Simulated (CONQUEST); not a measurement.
This CONQUEST 1.3 run on MnZn needs a look.

File Conquest_input:

```
IO.Title MnZn
IO.Coordinates coords.dat
IO.FractionalAtomicCoords T
IO.Iprint 2
IO.Iprint_init 1
General.NumberOfSpecies 2
General.PseudopotentialType hamann
General.FunctionalType 1
General.DifferentFunctional T
AtomMove.TypeOfRun static
AtomMove.FullStress T
Grid.GridCutoff 150
DM.SolutionMethod diagon
Diag.MPMesh T
Diag.GammaCentred T
Diag.MPMeshX 4
Diag.MPMeshY 4
Diag.MPMeshZ 4
Diag.kT 0.00183747
minE.SCTolerance 1e-16
Diag.SmearingType 1
Diag.MPOrder 1
SC.MaxIters 80
IO.AtomChargeOutput T
Spin.SpinPolarised T
Spin.FixSpin F
SC.LinearMixingFactor 0.3
SC.MaxPulay 8
%block ChemicalSpeciesLabel
1 65.390 Zn
2 54.940 Mn
%endblock
%block Zn
Atom.SpinNeUp 10.0000
Atom.SpinNeDn 10.0000
%endblock
%block Mn
Atom.SpinNeUp 9.5000
Atom.SpinNeDn 5.5000
%endblock
```

File coords.dat:

```
    5.9522134157     0.0000000000     0.0000000000
    0.0000000000     5.9522134157     0.0000000000
    0.0000000000     0.0000000000     5.9522134157
2
  0.5000000000   0.5000000000   0.5000000000 1 T T T
  0.0000000000   0.0000000000   0.0000000000 2 T T T
```

Potentials or basis: PseudoDojo NC LDA, DZP, grid cutoff 150 Ha.

Command:

```console
$ OMP_NUM_THREADS=1 Conquest
```

Output:

```text
Simulation cell dimensions:     5.9522 a0 x     5.9522 a0 x     5.9522 a0

      Atomic coordinates (a0)
         Atom         X         Y         Z  Species
            1    2.9761    2.9761    2.9761        1
            2    0.0000    0.0000    0.0000        2

         Monkhorst-Pack mesh:   4 x   4 x   4 gamma-centred
        This calculation includes non-local pseudopotentials,
         with a maximum core radius of      7.15384292

    Job title: MnZn
    Job to be run: static calculation

    Ground state search:
      Support functions represented with PAO basis
      1:1 PAO to SF mapping
      Spin-polarised electrons; population difference free
      Solving for the K matrix using diagonalisation
[... 152 lines left out ...]
          Total number of electrons        :        35.000025628551775
          Number of electrons spin up      :        19.348870263866427
          Number of electrons spin down    :        15.651155364685350
          Spin polarisation (NeUP - NeDN)  :         3.697714899181078
[... 22 lines left out ...]
          DFT Total Energy                 :      -317.675390747962297 Ha
          Total number of electrons        :        35.000025628551860
          Number of electrons spin up      :        19.348870263866512
          Number of electrons spin down    :        15.651155364685350
          Spin polarisation (NeUP - NeDN)  :         3.697714899181163
    PulayMixSC: Pulay iteration    39 residual:              0.38764E-15
          Harris-Foulkes Energy            :      -317.675390747962695 Ha
          GroundState Energy (kT --> 0)    :      -317.675368945089986 Ha
          Free Energy (E-TS)               :      -317.675358043653603 Ha
          DFT Total Energy                 :      -317.675390747962240 Ha
          Total number of electrons        :        35.000025628551882
          Number of electrons spin up      :        19.348870263866534
          Number of electrons spin down    :        15.651155364685350
          Spin polarisation (NeUP - NeDN)  :         3.697714899181184
    PulayMixSC: Pulay iteration    40 residual:              0.49666E-15
    PulayMixSC: Pulay iteration is reset !!  at  40 th iteration
          Harris-Foulkes Energy            :      -317.675390747962695 Ha
          GroundState Energy (kT --> 0)    :      -317.675368945089986 Ha
          Free Energy (E-TS)               :      -317.675358043653603 Ha
          DFT Total Energy                 :      -317.675390747962297 Ha
          Total number of electrons        :        35.000025628551867
          Number of electrons spin up      :        19.348870263866520
          Number of electrons spin down    :        15.651155364685351
          Spin polarisation (NeUP - NeDN)  :         3.697714899181168
    PulayMixSC: Pulay iteration    41 residual:              0.31750E-15
```

Q: Diagnose the run.

A: The calculation hadn't finished when its time ran out. The input holds a flaw that was put in on purpose: SCF tolerance out of reach (minE.SCTolerance = 1e-16).

The LDA-PZ single point behind this was stopped at its time limit after 2.5 min of wall time on one thread of Intel Xeon Platinum 8488C (Sapphire Rapids). The host was shared with other jobs.
